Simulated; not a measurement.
# Ti3Nb: single points about a listed cell

How do energy, forces, pressure and gap of Ti3Nb change under further strains and shifts, swapped elements, distortions that keep the symmetry? Each case is one self-consistent run.

Computed with an electronic-structure code (DFT r2SCAN, scalar-relativistic, plane waves, PAW, unless a step's input says otherwise).

### 1 The starting structure

The structure is cubic, space group Pm-3m (No. 221). The conventional cell has a = 4.133 Å, b = 4.133 Å, c = 4.133 Å, α = 90.00°, β = 90.00°, γ = 90.00°. Ti (site symmetry 4/mmm) has 8 Ti at 2.92 Å and 4 Nb at 2.92 Å as nearest neighbours. Around Nb (site symmetry m-3m) lie 12 Ti at 2.92 Å.

As a file:

```
CELL_PARAMETERS angstrom
4.13343 0.00000 0.00000
0.00000 4.13343 0.00000
0.00000 0.00000 4.13343
ATOMIC_POSITIONS crystal
Ti 0.00000 0.50000 0.50000
Ti 0.50000 0.00000 0.50000
Ti 0.50000 0.50000 0.00000
Nb 0.00000 0.00000 0.00000
```

The structure comes from the Materials Project (structure only).

### 2 A change within the space group

Against the listed cell: strain xx, yy, zz, yz, xz, xy = -0.8, -0.8, -0.8, +0.0, +0.0, +0.0 %.

input.yaml

```yaml
crystal:
  lattice:
    - [4.100365536, 0.0, 0.0]
    - [0.0, 4.100365536, 0.0]
    - [0.0, 0.0, 4.100365536]
  atoms:
    - { symbol: Ti, position: [0.0, 0.5, 0.5] }
    - { symbol: Ti, position: [0.5, 0.0, 0.5] }
    - { symbol: Ti, position: [0.5, 0.5, 0.0] }
    - { symbol: Nb, position: [0.0, 0.0, 0.0] }
basis:
  ecutwfc: 500
kpoints:
  mp_grid: { grid: [10, 10, 10] }
hamiltonian:
  xc: r2scan
scf:
  occupations: { method: gaussian, width: 0.1 }
output:
  forces: true
  stress: true
  eigenvalues: true
```

Log (excerpt; [...] marks lines left out):

```text
Warning: RAYON_NUM_THREADS=1 ignored (pool sized by the plan → 1); use --threads N
[...]
Pseudopotentials: kind: paw
Pseudopotential: Ti, paw, valence charge 12, recommended cutoff 500 eV (meta_gga), Ti.paw
Pseudopotential: Nb, paw, valence charge 13, recommended cutoff 500 eV (meta_gga), Nb.paw
Functional definition: r2SCAN
[...]
Crystal: 4 atoms, lattice volume = 68.939 Å³
Basis set: ecut = 500 eV, 1743 PW (Γ), exchange–correlation on 120×120×120 points (64 copies of the dense FFT grid, shifted against one another)
Bands: 30, of which v1, the nominal top of the filled ones, is band 25 counted from 1 (24 counted from 0)
Symmetry: 48 space group operations
Space group: Pm-3m (ITA 221), of the structure as read, at distance tolerance 4.1e-5 Å
k-points: 56 of 1000
[...]
SCF iter   1: F=—  HF=-12076.328573 eV  |F-HF|=—  |Δ(HF+E_count)|=         —  Δρ=1.62e-2  dr2=1.70e-1  dr2_τ=3.54e-2  ethr=1.77e-3  ⟨swp⟩=4.1  Hψ=6505  notcnv=0
[...]
SCF iter   7: F=-12076.386256 eV  HF=-12076.386256 eV  |F-HF|=1.61e-9  |Δ(HF+E_count)|=   1.84e-7  Δρ=7.03e-6  dr2=3.11e-8  dr2_τ=9.37e-10  ethr=2.04e-10  ⟨swp⟩=7.0  Hψ=6605  notcnv=0
[...]
SCF converged after 7 iterations
Free energy (F): -12076.386256 eV
[...]
E sigma→0 (E₀):  -12076.369604 eV
Entropy (-TS):   -0.033304 eV (-8.326 meV/atom)
Fermi energy:    14.824858 eV
[...]
--- Forces (eV/Å), atoms counted from 1 ---
  atom   1  Ti     0.00000000    -0.00000000    -0.00000000
  atom   2  Ti     0.00000000    -0.00000000     0.00000000
  atom   3  Ti     0.00000000    -0.00000000    -0.00000000
  atom   4  Nb    -0.00000000     0.00000000     0.00000000
[...]
--- Stress (GPa, compression-positive) ---
        2.470446       0.000000       0.000000
        0.000000       2.470446       0.000000
        0.000000       0.000000       2.470446
  P = ⅓ Tr σ = 2.4704 GPa (24.704 kbar)
--- Band table (eV; the first three rows and the last of 56) ---
[...]
```

Wall time 10 s (1 thread of an x86-64 CPU, shared host); peak memory 0.57 GiB.

### 3 A distortion of lower symmetry

The change: strain xx, yy, zz, yz, xz, xy = +1.8, +1.8, +0.3, +0.0, +0.0, +0.0 %; atoms moved by 0.25 Å root mean square, at most 0.35 Å.

input.yaml

```yaml
crystal:
  lattice:
    - [4.2068427701, 0.0, 0.0]
    - [0.0, 4.2068427701, 0.0]
    - [0.0, 0.0, 4.1448412751]
  atoms:
    - { symbol: Ti, position: [0.0, 0.5, 0.4144649519] }
    - { symbol: Ti, position: [0.5, 0.0, 0.5855350481] }
    - { symbol: Ti, position: [0.5, 0.5, 0.0] }
    - { symbol: Nb, position: [0.0, 0.0, 0.0] }
basis:
  ecutwfc: 500
kpoints:
  mp_grid: { grid: [10, 10, 10] }
hamiltonian:
  xc: r2scan
scf:
  occupations: { method: gaussian, width: 0.1 }
output:
  forces: true
  stress: true
  eigenvalues: true
  populations: true
```

Log (excerpt; [...] marks lines left out):

```text
Warning: RAYON_NUM_THREADS=1 ignored (pool sized by the plan → 1); use --threads N
[...]
[... 4 set-up lines as earlier in the session ...]
[...]
Crystal: 4 atoms, lattice volume = 73.353 Å³
Basis set: ecut = 500 eV, 1855 PW (Γ), exchange–correlation on 128×128×128 points (64 copies of the dense FFT grid, shifted against one another)
Bands: 30, of which v1, the nominal top of the filled ones, is band 25 counted from 1 (24 counted from 0)
Symmetry: 8 space group operations
Space group: P-4m2 (ITA 115), of the structure as read, at distance tolerance 4.2e-5 Å
k-points: 126 of 1000 (time reversal used)
[...]
SCF converged after 9 iterations
Free energy (F): -12075.447823 eV
[...]
E sigma→0 (E₀):  -12075.432901 eV
Entropy (-TS):   -0.029843 eV (-7.461 meV/atom)
Fermi energy:    13.731388 eV
[...]
--- Forces (eV/Å), atoms counted from 1 ---
  atom   1  Ti    -0.00000000     0.00000000     2.91394578
  atom   2  Ti    -0.00000000     0.00000000    -2.91394578
  atom   3  Ti    -0.00000000     0.00000000     0.00000000
  atom   4  Nb    -0.00000000     0.00000000     0.00000000
[...]
--- Stress (GPa, compression-positive) ---
       -3.567155       0.000000      -0.000000
        0.000000      -3.567155       0.000000
       -0.000000       0.000000       0.440267
  P = ⅓ Tr σ = -2.2313 GPa (-22.313 kbar)
--- Band table (eV; the first three rows and the last of 126) ---
[...]
--- Löwdin populations: 4 sites ---
  site symbol       q [e]
     0     Ti     11.6621
     1     Ti     11.6621
     2     Ti     11.7123
     3     Nb     13.4991
  spilling = 0.009478 (of n_electrons = 49.000000)
```

Run time: 47 s. Hardware: 1 thread of an x86-64 CPU, shared host; peak memory 0.65 GiB.

Site by site:

| atom | Löwdin electrons |
| --- | --- |
| Ti1 | 11.66 |
| Ti2 | 11.66 |
| Ti3 | 11.71 |
| Nb4 | 13.50 |

The Löwdin counts miss 0.46 of the 49 electrons, which the atomic orbitals do not span, so they are no charges.

### 4 A change within the space group

Against the listed cell: strain xx, yy, zz, yz, xz, xy = +3.1, +3.1, +3.1, +0.0, +0.0, +0.0 %.

input.yaml

```yaml
crystal:
  lattice:
    - [4.2602467244, 0.0, 0.0]
    - [0.0, 4.2602467244, 0.0]
    - [0.0, 0.0, 4.2602467244]
  atoms:
    - { symbol: Ti, position: [0.0, 0.5, 0.5] }
    - { symbol: Ti, position: [0.5, 0.0, 0.5] }
    - { symbol: Ti, position: [0.5, 0.5, 0.0] }
    - { symbol: Nb, position: [0.0, 0.0, 0.0] }
basis:
  ecutwfc: 500
kpoints:
  mp_grid: { grid: [10, 10, 10] }
hamiltonian:
  xc: r2scan
scf:
  occupations: { method: gaussian, width: 0.1 }
output:
  forces: true
  stress: true
  eigenvalues: true
  populations: true
```

Log (excerpt; [...] marks lines left out):

```text
Warning: RAYON_NUM_THREADS=1 ignored (pool sized by the plan → 1); use --threads N
[...]
[... 4 set-up lines as earlier in the session ...]
[...]
Crystal: 4 atoms, lattice volume = 77.322 Å³
Basis set: ecut = 500 eV, 1935 PW (Γ), exchange–correlation on 128×128×128 points (64 copies of the dense FFT grid, shifted against one another)
Bands: 30, of which v1, the nominal top of the filled ones, is band 25 counted from 1 (24 counted from 0)
[... 1 set-up line as earlier in the session ...]
Space group: Pm-3m (ITA 221), of the structure as read, at distance tolerance 4.3e-5 Å
k-points: 56 of 1000
[...]
SCF converged after 7 iterations
Free energy (F): -12076.153814 eV
[...]
E sigma→0 (E₀):  -12076.136648 eV
Entropy (-TS):   -0.034332 eV (-8.583 meV/atom)
Fermi energy:    12.910903 eV
[...]
--- Forces (eV/Å), atoms counted from 1 ---
  atom   1  Ti     0.00000000    -0.00000000    -0.00000000
  atom   2  Ti     0.00000000    -0.00000000     0.00000000
  atom   3  Ti     0.00000000    -0.00000000     0.00000000
  atom   4  Nb    -0.00000000    -0.00000000    -0.00000000
[...]
--- Stress (GPa, compression-positive) ---
      -10.272894       0.000000       0.000000
       -0.000000     -10.272894       0.000000
        0.000000       0.000000     -10.272894
  P = ⅓ Tr σ = -10.2729 GPa (-102.729 kbar)
--- Band table (eV; the first three rows and the last of 56) ---
[...]
--- Löwdin populations: 4 sites ---
  site symbol       q [e]
     0     Ti     11.6432
     1     Ti     11.6432
     2     Ti     11.6432
     3     Nb     13.4637
  spilling = 0.012379 (of n_electrons = 49.000000)
```

Wall time 14 s (1 thread of an x86-64 CPU, shared host); peak memory 0.59 GiB.

By site:

| atom | Löwdin electrons |
| --- | --- |
| Ti1 | 11.64 |
| Ti2 | 11.64 |
| Ti3 | 11.64 |
| Nb4 | 13.46 |

The Löwdin counts miss 0.61 of the 49 electrons, which the atomic orbitals do not span, so they are no charges.

### 5 Substitution of an element, cell strained: Nb → Pd, first probe

What differs from the listed cell: Pd takes all sites of Nb, and lengths are scaled by 0.977 as a first guess of the size; strain xx, yy, zz, yz, xz, xy = -2.8, -2.8, -2.8, +0.0, +0.0, +0.0 %.

input.yaml

```yaml
crystal:
  lattice:
    - [3.9258933291, 0.0, 0.0]
    - [0.0, 3.9258933291, 0.0]
    - [0.0, 0.0, 3.9258933291]
  atoms:
    - { symbol: Ti, position: [0.0, 0.5, 0.5] }
    - { symbol: Ti, position: [0.5, 0.0, 0.5] }
    - { symbol: Ti, position: [0.5, 0.5, 0.0] }
    - { symbol: Pd, position: [0.0, 0.0, 0.0] }
basis:
  ecutwfc: 500
kpoints:
  mp_grid: { grid: [6, 6, 6] }
hamiltonian:
  xc: r2scan
scf:
  occupations: { method: gaussian, width: 0.1 }
output:
  forces: true
  stress: true
  eigenvalues: true
```

Log (excerpt; [...] marks lines left out):

```text
Warning: RAYON_NUM_THREADS=1 ignored (pool sized by the plan → 1); use --threads N
[...]
[... 2 set-up lines as earlier in the session ...]
Pseudopotential: Pd, paw, valence charge 18, recommended cutoff 500 eV (meta_gga), Pd.paw
[... 1 set-up line as earlier in the session ...]
[...]
Crystal: 4 atoms, lattice volume = 60.508 Å³
Basis set: ecut = 500 eV, 1551 PW (Γ), exchange–correlation on 120×120×120 points (64 copies of the dense FFT grid, shifted against one another)
Bands: 33, of which v1, the nominal top of the filled ones, is band 27 counted from 1 (26 counted from 0)
[... 1 set-up line as earlier in the session ...]
Space group: Pm-3m (ITA 221), of the structure as read, at distance tolerance 3.9e-5 Å
k-points: 20 of 216
[...]
SCF iter   1: F=—  HF=-14499.467099 eV  |F-HF|=—  |Δ(HF+E_count)|=         —  Δρ=1.71e-2  dr2=2.08e-1  dr2_τ=5.52e-2  ethr=1.77e-3  ⟨swp⟩=4.1  Hψ=2150  notcnv=0
[...]
SCF iter   8: F=-14499.592330 eV  HF=-14499.592330 eV  |F-HF|=1.10e-9  |Δ(HF+E_count)|=   6.88e-8  Δρ=4.27e-6  dr2=1.14e-8  dr2_τ=2.64e-10  ethr=1.85e-10  ⟨swp⟩=6.6  Hψ=2290  notcnv=0
[...]
SCF converged after 8 iterations
Free energy (F): -14499.592330 eV
[...]
E sigma→0 (E₀):  -14499.578732 eV
Entropy (-TS):   -0.027196 eV (-6.799 meV/atom)
Fermi energy:    16.791713 eV
[...]
--- Forces (eV/Å), atoms counted from 1 ---
  atom   1  Ti     0.00000000     0.00000000     0.00000000
  atom   2  Ti     0.00000000    -0.00000000    -0.00000000
  atom   3  Ti     0.00000000    -0.00000000     0.00000000
  atom   4  Pd     0.00000000    -0.00000000     0.00000000
[...]
--- Stress (GPa, compression-positive) ---
       11.106471       0.000000       0.000000
        0.000000      11.106471       0.000000
        0.000000       0.000000      11.106471
  P = ⅓ Tr σ = 11.1065 GPa (111.065 kbar)
--- Band table (eV; the first three rows and the last of 20) ---
[...]
```

Run time: 4.7 s. Hardware: 1 thread of an x86-64 CPU, shared host; peak memory 0.51 GiB.

### 6 One element swapped, cell strained: Nb → Pd

input.yaml, as its differences from that of step 5:

```diff
@@ -13,3 +13,3 @@
 kpoints:
-  mp_grid: { grid: [6, 6, 6] }
+  mp_grid: { grid: [12, 12, 12] }
 hamiltonian:
```

Log (excerpt; [...] marks lines left out):

```text
Warning: RAYON_NUM_THREADS=1 ignored (pool sized by the plan → 1); use --threads N
[...]
[... 4 set-up lines as earlier in the session ...]
[...]
Crystal: 4 atoms, lattice volume = 60.508 Å³
Basis set: ecut = 500 eV, 1551 PW (Γ), exchange–correlation on 120×120×120 points (64 copies of the dense FFT grid, shifted against one another)
Bands: 33, of which v1, the nominal top of the filled ones, is band 27 counted from 1 (26 counted from 0)
[... 2 set-up lines as earlier in the session ...]
k-points: 84 of 1728
[...]
SCF iter   1: F=—  HF=-14499.475681 eV  |F-HF|=—  |Δ(HF+E_count)|=         —  Δρ=1.79e-2  dr2=2.50e-1  dr2_τ=5.47e-2  ethr=1.77e-3  ⟨swp⟩=4.0  Hψ=9070  notcnv=0
[...]
SCF iter   8: F=-14499.589171 eV  HF=-14499.589171 eV  |F-HF|=7.91e-10  |Δ(HF+E_count)|=   6.56e-8  Δρ=3.31e-6  dr2=6.62e-9  dr2_τ=2.30e-10  ethr=1.85e-10  ⟨swp⟩=6.6  Hψ=9668  notcnv=0
[...]
SCF converged after 8 iterations
Free energy (F): -14499.589171 eV
[...]
E sigma→0 (E₀):  -14499.575262 eV
Entropy (-TS):   -0.027817 eV (-6.954 meV/atom)
Fermi energy:    16.748745 eV
[...]
--- Forces (eV/Å), atoms counted from 1 ---
  atom   1  Ti     0.00000000    -0.00000000     0.00000000
  atom   2  Ti     0.00000000    -0.00000000    -0.00000000
  atom   3  Ti     0.00000000    -0.00000000     0.00000000
  atom   4  Pd    -0.00000000     0.00000000     0.00000000
[...]
--- Stress (GPa, compression-positive) ---
       11.461885       0.000000       0.000000
       -0.000000      11.461885       0.000000
        0.000000       0.000000      11.461885
  P = ⅓ Tr σ = 11.4619 GPa (114.619 kbar)
--- Band table (eV; the first three rows and the last of 84) ---
[...]
```

Wall time 15 s (1 thread of an x86-64 CPU, shared host); peak memory 0.6 GiB.

### 7 A change within the space group

What differs from the listed cell: strain xx, yy, zz, yz, xz, xy = +5.0, +5.0, +5.0, +0.0, +0.0, +0.0 %.

input.yaml

```yaml
crystal:
  lattice:
    - [4.34010465, 0.0, 0.0]
    - [0.0, 4.34010465, 0.0]
    - [0.0, 0.0, 4.34010465]
  atoms:
    - { symbol: Ti, position: [0.0, 0.5, 0.5] }
    - { symbol: Ti, position: [0.5, 0.0, 0.5] }
    - { symbol: Ti, position: [0.5, 0.5, 0.0] }
    - { symbol: Nb, position: [0.0, 0.0, 0.0] }
basis:
  ecutwfc: 500
kpoints:
  mp_grid: { grid: [10, 10, 10] }
hamiltonian:
  xc: r2scan
scf:
  occupations: { method: gaussian, width: 0.1 }
output:
  forces: true
  stress: true
  eigenvalues: true
```

Log (excerpt; [...] marks lines left out):

```text
Warning: RAYON_NUM_THREADS=1 ignored (pool sized by the plan → 1); use --threads N
[...]
[... 4 set-up lines as earlier in the session ...]
[...]
Crystal: 4 atoms, lattice volume = 81.752 Å³
Basis set: ecut = 500 eV, 2103 PW (Γ), exchange–correlation on 128×128×128 points (64 copies of the dense FFT grid, shifted against one another)
Bands: 30, of which v1, the nominal top of the filled ones, is band 25 counted from 1 (24 counted from 0)
[... 2 set-up lines as earlier in the session ...]
k-points: 56 of 1000
[...]
SCF iter   1: F=—  HF=-12075.827962 eV  |F-HF|=—  |Δ(HF+E_count)|=         —  Δρ=1.96e-2  dr2=3.38e-1  dr2_τ=3.20e-2  ethr=1.77e-3  ⟨swp⟩=4.1  Hψ=6428  notcnv=0
[...]
SCF iter   8: F=-12075.805067 eV  HF=-12075.805067 eV  |F-HF|=1.26e-8  |Δ(HF+E_count)|=   1.65e-8  Δρ=4.35e-6  dr2=2.12e-8  dr2_τ=4.23e-10  ethr=2.04e-10  ⟨swp⟩=6.6  Hψ=6347  notcnv=0
[...]
SCF converged after 8 iterations
Free energy (F): -12075.805067 eV
[...]
E sigma→0 (E₀):  -12075.787500 eV
Entropy (-TS):   -0.035134 eV (-8.783 meV/atom)
Fermi energy:    12.054420 eV
[...]
--- Forces (eV/Å), atoms counted from 1 ---
  atom   1  Ti     0.00000000     0.00000000    -0.00000000
  atom   2  Ti    -0.00000000    -0.00000000     0.00000000
  atom   3  Ti     0.00000000     0.00000000     0.00000000
  atom   4  Nb    -0.00000000    -0.00000000     0.00000000
[...]
--- Stress (GPa, compression-positive) ---
      -14.737092      -0.000000       0.000000
        0.000000     -14.737092       0.000000
        0.000000      -0.000000     -14.737092
  P = ⅓ Tr σ = -14.7371 GPa (-147.371 kbar)
--- Band table (eV; the first three rows and the last of 56) ---
[...]
```

Run time: 14 s. Hardware: 1 thread of an x86-64 CPU, shared host; peak memory 0.61 GiB.

### 8 A distortion of lower symmetry

What differs from the listed cell: strain xx, yy, zz, yz, xz, xy = +6.6, +6.6, +0.6, +0.0, +0.0, +0.0 %; atoms moved by 0.15 Å root mean square, at most 0.23 Å.

input.yaml

```yaml
crystal:
  lattice:
    - [4.4049168794, 0.0, 0.0]
    - [0.0, 4.4049168794, 0.0]
    - [0.0, 0.0, 4.1569108994]
  atoms:
    - { symbol: Ti, position: [0.0, 0.5, 0.4945487087] }
    - { symbol: Ti, position: [0.5, 0.0, 0.4945487087] }
    - { symbol: Ti, position: [0.5, 0.5, -0.0452874006] }
    - { symbol: Nb, position: [0.0, 0.0, 0.0561899831] }
basis:
  ecutwfc: 500
kpoints:
  mp_grid: { grid: [8, 8, 10] }
hamiltonian:
  xc: r2scan
scf:
  occupations: { method: gaussian, width: 0.1 }
output:
  forces: true
  stress: true
  eigenvalues: true
```

Log (excerpt; [...] marks lines left out):

```text
Warning: RAYON_NUM_THREADS=1 ignored (pool sized by the plan → 1); use --threads N
[...]
[... 4 set-up lines as earlier in the session ...]
[...]
Crystal: 4 atoms, lattice volume = 80.658 Å³
Basis set: ecut = 500 eV, 2019 PW (Γ), exchange–correlation on 144×144×128 points (64 copies of the dense FFT grid, shifted against one another)
Bands: 30, of which v1, the nominal top of the filled ones, is band 25 counted from 1 (24 counted from 0)
[... 1 set-up line as earlier in the session ...]
Space group: P4mm (ITA 99), of the structure as read, at distance tolerance 4.3e-5 Å
k-points: 90 of 640 (time reversal used)
[...]
the search or the solves at the SCF's close seem to have found levels that the self-consistency loop had missed (the run counts 1). By its estimate they hold under 1e-12 electrons; where the run keeps them, the occupations were computed again with them
[...]
SCF converged after 9 iterations
Free energy (F): -12075.555966 eV
[...]
E sigma→0 (E₀):  -12075.537272 eV
Entropy (-TS):   -0.037388 eV (-9.347 meV/atom)
Fermi energy:    12.243583 eV
[...]
--- Forces (eV/Å), atoms counted from 1 ---
  atom   1  Ti     0.00000000     0.00000000     0.20832429
  atom   2  Ti    -0.00000000     0.00000000     0.20832429
  atom   3  Ti    -0.00000000     0.00000000     1.41921895
  atom   4  Nb     0.00000000     0.00000000    -1.83594211
[...]
--- Stress (GPa, compression-positive) ---
      -13.538508       0.000000       0.000000
        0.000000     -13.538508       0.000000
        0.000000       0.000000     -11.349030
  P = ⅓ Tr σ = -12.8087 GPa (-128.087 kbar)
--- Band table (eV; the first three rows and the last of 90) ---
[...]
```

Wall time 40 s (1 thread of an x86-64 CPU, shared host); peak memory 0.64 GiB.

Sizes of the forces (eV/Å): Ti1 0.21, Ti2 0.21, Ti3 1.42, Nb4 1.84.

### 9 Summary of results

| step | case | energy (meV/atom) | pressure (GPa) | largest force (eV/Å) | gap on the mesh (eV) |
| --- | --- | --- | --- | --- | --- |
|  | listed cell, run earlier | 0 | -0.6 | 0.00 | 0.00 |
| 2 | a change within the space group | +2.3 | 2.5 | 0.00 | 0.00 |
| 3 | a distortion of lower symmetry | +236.5 | -2.2 | 2.91 | 0.00 |
| 4 | a change within the space group | +60.6 | -10.3 | 0.00 | 0.00 |
| 6 | one element swapped, cell strained: Nb → Pd | n/a | 11.5 | 0.00 | 0.00 |
| 7 | a change within the space group | +147.8 | -14.7 | 0.00 | 0.00 |
| 8 | a distortion of lower symmetry | +210.4* | -12.8 | 1.84 | 0.00 |

Energies are counted from the listed cell, with the smearing taken to zero; a star marks another k mesh, which can shift energies by itself, so starred rows don't rank against the others. Other atoms or functionals have another zero of energy (n/a). A gap of 0.00 means none on the mesh at this level.

What this shows: At the listed geometry the pressure is -0.6 GPa and the largest force 0.00 eV/Å: close to this functional's equilibrium. The lowest comparable point ties with the listed cell within 3 meV/atom. The costliest is step 3, at 236 meV/atom. Among the distorted cells of the listed formula and level the largest force, 2.91 eV/Å, comes in step 3, shared by 2 atoms. The distorted cells of the listed formula and level show no gap on the mesh.
